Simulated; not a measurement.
A first try at cell relaxations under several functionals of RbBiO3, space group Pm-3m, using the program, Python API.

Script `lattice.py`:
```python
import warnings

import dft as az
import numpy as np

ECUT = 630
MAX_ITERATIONS = 80
KGRID = (6, 6, 6)
FORCE_TOL = 0.05

def edges_and_angles(cell):
    cell = np.asarray(cell)
    a, b, c = np.linalg.norm(cell, axis=1)
    cosines = cell[1] @ cell[2] / (b * c), cell[0] @ cell[2] / (a * c), cell[0] @ cell[1] / (a * b)
    return (a, b, c, *np.degrees(np.arccos(cosines)))

warnings.simplefilter('ignore', az.DeckWarning)

cell = (
    az.Lattice.cubic(4.259822)
    .space_group(221)
    .atom('Rb', (0.0, 0.0, 0.0))
    .atom('Bi', (0.5, 0.5, 0.5))
    .atom('O', (0.5, 0.5, 0.0))
)

calc = (
    cell.calculation()
    .basis(ECUT, density_ratio=6)
    .scf(max_iterations=MAX_ITERATIONS)
    .occupations(az.OccupationsMethod.FIXED)
    .mixing('msr1', preconditioner='resta')
    .kpoints(*KGRID, center='gamma')
    .relax(cell=True, force_tolerance=FORCE_TOL)
)

levels = [('lda', 'none'), ('r2scan', 'none'), ('blyp', 'd3bj')]
print('level            a       b       c    alpha   beta  gamma  V/atom  steps')
for name, dispersion in levels:
    seen = []
    run = calc.functional(name, dispersion=dispersion).session().plan()
    out = run.execute(on_event=lambda e: seen.append(e) if e['event'] == 'relax_step' else None)
    cell = out.lattice.cell_ang
    label = name if dispersion == 'none' else f'{name}+{dispersion}'
    print('{:13s} {:7.4f} {:7.4f} {:7.4f} {:6.2f} {:6.2f} {:6.2f}'.format(label, *edges_and_angles(cell)), f'{abs(np.linalg.det(cell)) / len(out.lattice.sites):7.3f} {len(seen):5d}')
```

```console
$ python lattice.py
level            a       b       c    alpha   beta  gamma  V/atom  steps
RunWarning: iter 1: σ=0 fill of 21 bands saw a band overlap (occupied 7.4305 eV > unoccupied 6.6708 eV) — on an unconverged iterate often a transient of an unconverged empty band; one that stands at [...]
RunWarning: a fill by count may have filled part of one level: at k-index 0 the highest filled band, 7.098659 eV, and the lowest empty band, 7.098659 eV, stand 8.882e-15 eV apart, within the solve's [...]
RunWarning: the bands overlap at the fill by count (21 filled at each k-point of a channel): the highest filled level, 7.856840 eV at k-index 19, stands 0.7582 eV over the lowest empty one, 7.098659 [...]
lda            4.1863  4.1863  4.1863  90.00  90.00  90.00  14.674     4
r2scan         4.2323  4.2323  4.2323  90.00  90.00  90.00  15.162     4
blyp+d3bj      4.2922  4.2922  4.2922  90.00  90.00  90.00  15.815     3
```
(Warnings from the package without file and line, shortened, repeats left out.)

The script ran to its end, but the result can't be trusted. Why?

The fault: fixed occupations, though the bands overlap at this level of theory. Mended:

```diff
--- before
+++ after
@@ -7,2 +7,4 @@
 MAX_ITERATIONS = 80
+OCCUPATIONS = 'fermi_dirac'
+SIGMA = 0.1
 KGRID = (6, 6, 6)
@@ -30,3 +32,3 @@
     .scf(max_iterations=MAX_ITERATIONS)
-    .occupations(az.OccupationsMethod.FIXED)
+    .occupations(OCCUPATIONS, width=SIGMA)
     .mixing('msr1', preconditioner='resta')
```

With that change:

Running `python lattice.py` prints:
```text
level            a       b       c    alpha   beta  gamma  V/atom  steps
lda            4.2057  4.2057  4.2057  90.00  90.00  90.00  14.878     4
r2scan         4.2494  4.2494  4.2494  90.00  90.00  90.00  15.346     3
blyp+d3bj      4.3082  4.3082  4.3082  90.00  90.00  90.00  15.993     4
```

Reading the output:
- These settings explore the input space; cutoff and mesh may be short of convergence.
- Forces vanish by symmetry, so the ions can't move, and the end may be a saddle.
- BLYP and dispersion corrections can be off by several per cent in the lattices of metals, and by several GPa in the pressure at a fixed cell.
- The mesh is modest for a metal, so energies can be off by several to tens of meV an atom and pressures by half a GPa or more; differences at equal mesh fare better.
- Spin-orbit coupling, which matters for elements this heavy, is left out.
- The structure comes from a database of computed cells and needn't be a stable or known phase.
- Wall time of the script: 32 s on 1 thread of Intel(R) Xeon(R) Processor @ 2.30GHz, on a shared host, peak memory 1.1 GiB.
